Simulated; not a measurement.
# TiO: one candidate structure, part 2 of 2

Aim: relax TiO from this start, structure listed in a database for this formula (P-62m, No. 189), and see where it ends.

DFT r2SCAN, scalar-relativistic, plane waves, PAW. The steps go on from the part before.

## Step 4: Changing settings: mp_grid.grid [6, 6, 7], accuracy medium

Contents of input.yaml:

```yaml
crystal:
  lattice:
    - [4.9789392669, 0.0, 0.0]
    - [-2.4894696334, 4.311887889, 0.0]
    - [0.0, 0.0, 2.8666612253]
  atoms:
    - { symbol: Ti, position: [0.6666666667, 0.3333333333, 0.5] }
    - { symbol: Ti, position: [0.3333333333, 0.6666666667, 0.5] }
    - { symbol: Ti, position: [0.0, 0.0, 0.0] }
    - { symbol: O, position: [0.6057143011, 0.6057143011, 0.0] }
    - { symbol: O, position: [0.3942856989, 0.0, 0.0] }
    - { symbol: O, position: [0.0, 0.3942856989, 0.0] }
basis:
  ecutwfc: 500
kpoints:
  mp_grid: { grid: [6, 6, 7] }
hamiltonian:
  xc: r2scan
scf:
  occupations: { method: gaussian, width: 0.1 }
output:
  forces: true
  eigenvalues: true
  stress: true
accuracy: medium
```

On the command line:

```sh
> dft run input.yaml --threads 1 --pin off --max-ram 2560MiB --backend cpu --events-out ev --progress --plain --runs-dir out
```

Standard output, cut to the lines that bear on the results:

```text
Warning: RAYON_NUM_THREADS=1 ignored (pool sized by the plan → 1); use --threads N
[...]
Pseudopotentials: kind: paw
Pseudopotential: Ti, paw, valence charge 12, recommended cutoff 500 eV (meta_gga), Ti.paw
Pseudopotential: O, paw, valence charge 6, recommended cutoff 500 eV (meta_gga), O.paw
Functional definition: r2SCAN
[...]
Crystal: 6 atoms, lattice volume = 61.543 Å³
Basis set: ecut = 500 eV, 1565 PW (Γ), exchange–correlation on 160×160×96 points (64 copies of the dense FFT grid, shifted against one another)
Bands: 33, of which v1, the nominal top of the filled ones, is band 27 counted from 1 (26 counted from 0)
Symmetry: 12 space group operations
Space group: P-62m (ITA 189), of the structure as read, at distance tolerance 3.9e-5 Å
k-points: 28 of 252 (time reversal used)
[...]
SCF iter   1: F=—  HF=-9227.689819 eV  |F-HF|=—  |Δ(HF+E_count)|=         —  Δρ=2.50e-2  dr2=3.83e-1  dr2_τ=3.32e-1  ethr=1.77e-3  ⟨swp⟩=4.8  Hψ=3585  notcnv=0
[...]
SCF iter   9: F=-9227.936516 eV  HF=-9227.936516 eV  |F-HF|=2.06e-9  |Δ(HF+E_count)|=   7.29e-8  Δρ=6.17e-6  dr2=2.69e-8  dr2_τ=1.10e-9  ethr=1.85e-10  ⟨swp⟩=9.6  Hψ=3718  notcnv=0
[...]
SCF converged after 9 iterations
Free energy (F): -9227.936516 eV
[...]
E sigma→0 (E₀):  -9227.933917 eV
Entropy (-TS):   -0.005198 eV (-0.866 meV/atom)
Fermi energy:    16.221062 eV
[...]
--- Forces (eV/Å), atoms counted from 1 ---
  atom   1  Ti     0.00000000     0.00000000     0.00000000
  atom   2  Ti     0.00000000    -0.00000000     0.00000000
  atom   3  Ti    -0.00000000     0.00000000     0.00000000
  atom   4  O      0.00563861     0.00976636     0.00000000
  atom   5  O     -0.01127722     0.00000000     0.00000000
  atom   6  O      0.00563861    -0.00976636     0.00000000
[...]
--- Stress (GPa, compression-positive) ---
        0.288455      -0.000000       0.000000
       -0.000000       0.288455       0.000000
        0.000000       0.000000      -0.536508
  P = ⅓ Tr σ = 0.0135 GPa (0.135 kbar)
--- Band table (eV; the first three rows and the last of 28) ---
[...]
```

Run time: 6.2 s. Hardware: 1 thread of Intel Xeon 6975P-C (Granite Rapids), shared host; peak memory 0.53 GiB.

```tsv
run	ending	energy change	pressure (GPa)	gap (eV)	force (eV/Å)	cycles	time
step 3	converged	0	0.0	0.00	0.00	-	1.9 min
variant	converged	+0.1 meV/atom	0.0	0.00	0.01	9	6.2 s
```

Changing the k-point mesh and accuracy level hardly moves the energy: +0.1 meV/atom.

## Step 5: Results

The summary covers parts 1 to 2. Changes of volume or cell count from the first structure of part 1.

Formation energies count from the elements, computed with the same settings in runs not shown here.

```
                          quantity                                                                       value
                              cell  a = 4.979 Å, b = 4.979 Å, c = 2.867 Å, α = 90.00°, β = 90.00°, γ = 120.00°
                       space group                                                             P-62m (No. 189)
                            volume                                                               10.26 Å³/atom
                   gap on the mesh                                                                none (metal)
formation energy from the elements                                                              -2.813 eV/atom
```

In words: The space group stayed P-62m, and from the first guess the volume went from 10.32 to 10.26 Å³/atom. With -2.81 eV/atom it lies under the elements, which doesn't yet make it stable against other compounds of them. A spin-polarised run here lost its starting moments, which speaks against magnetism, though one start doesn't rule it out.
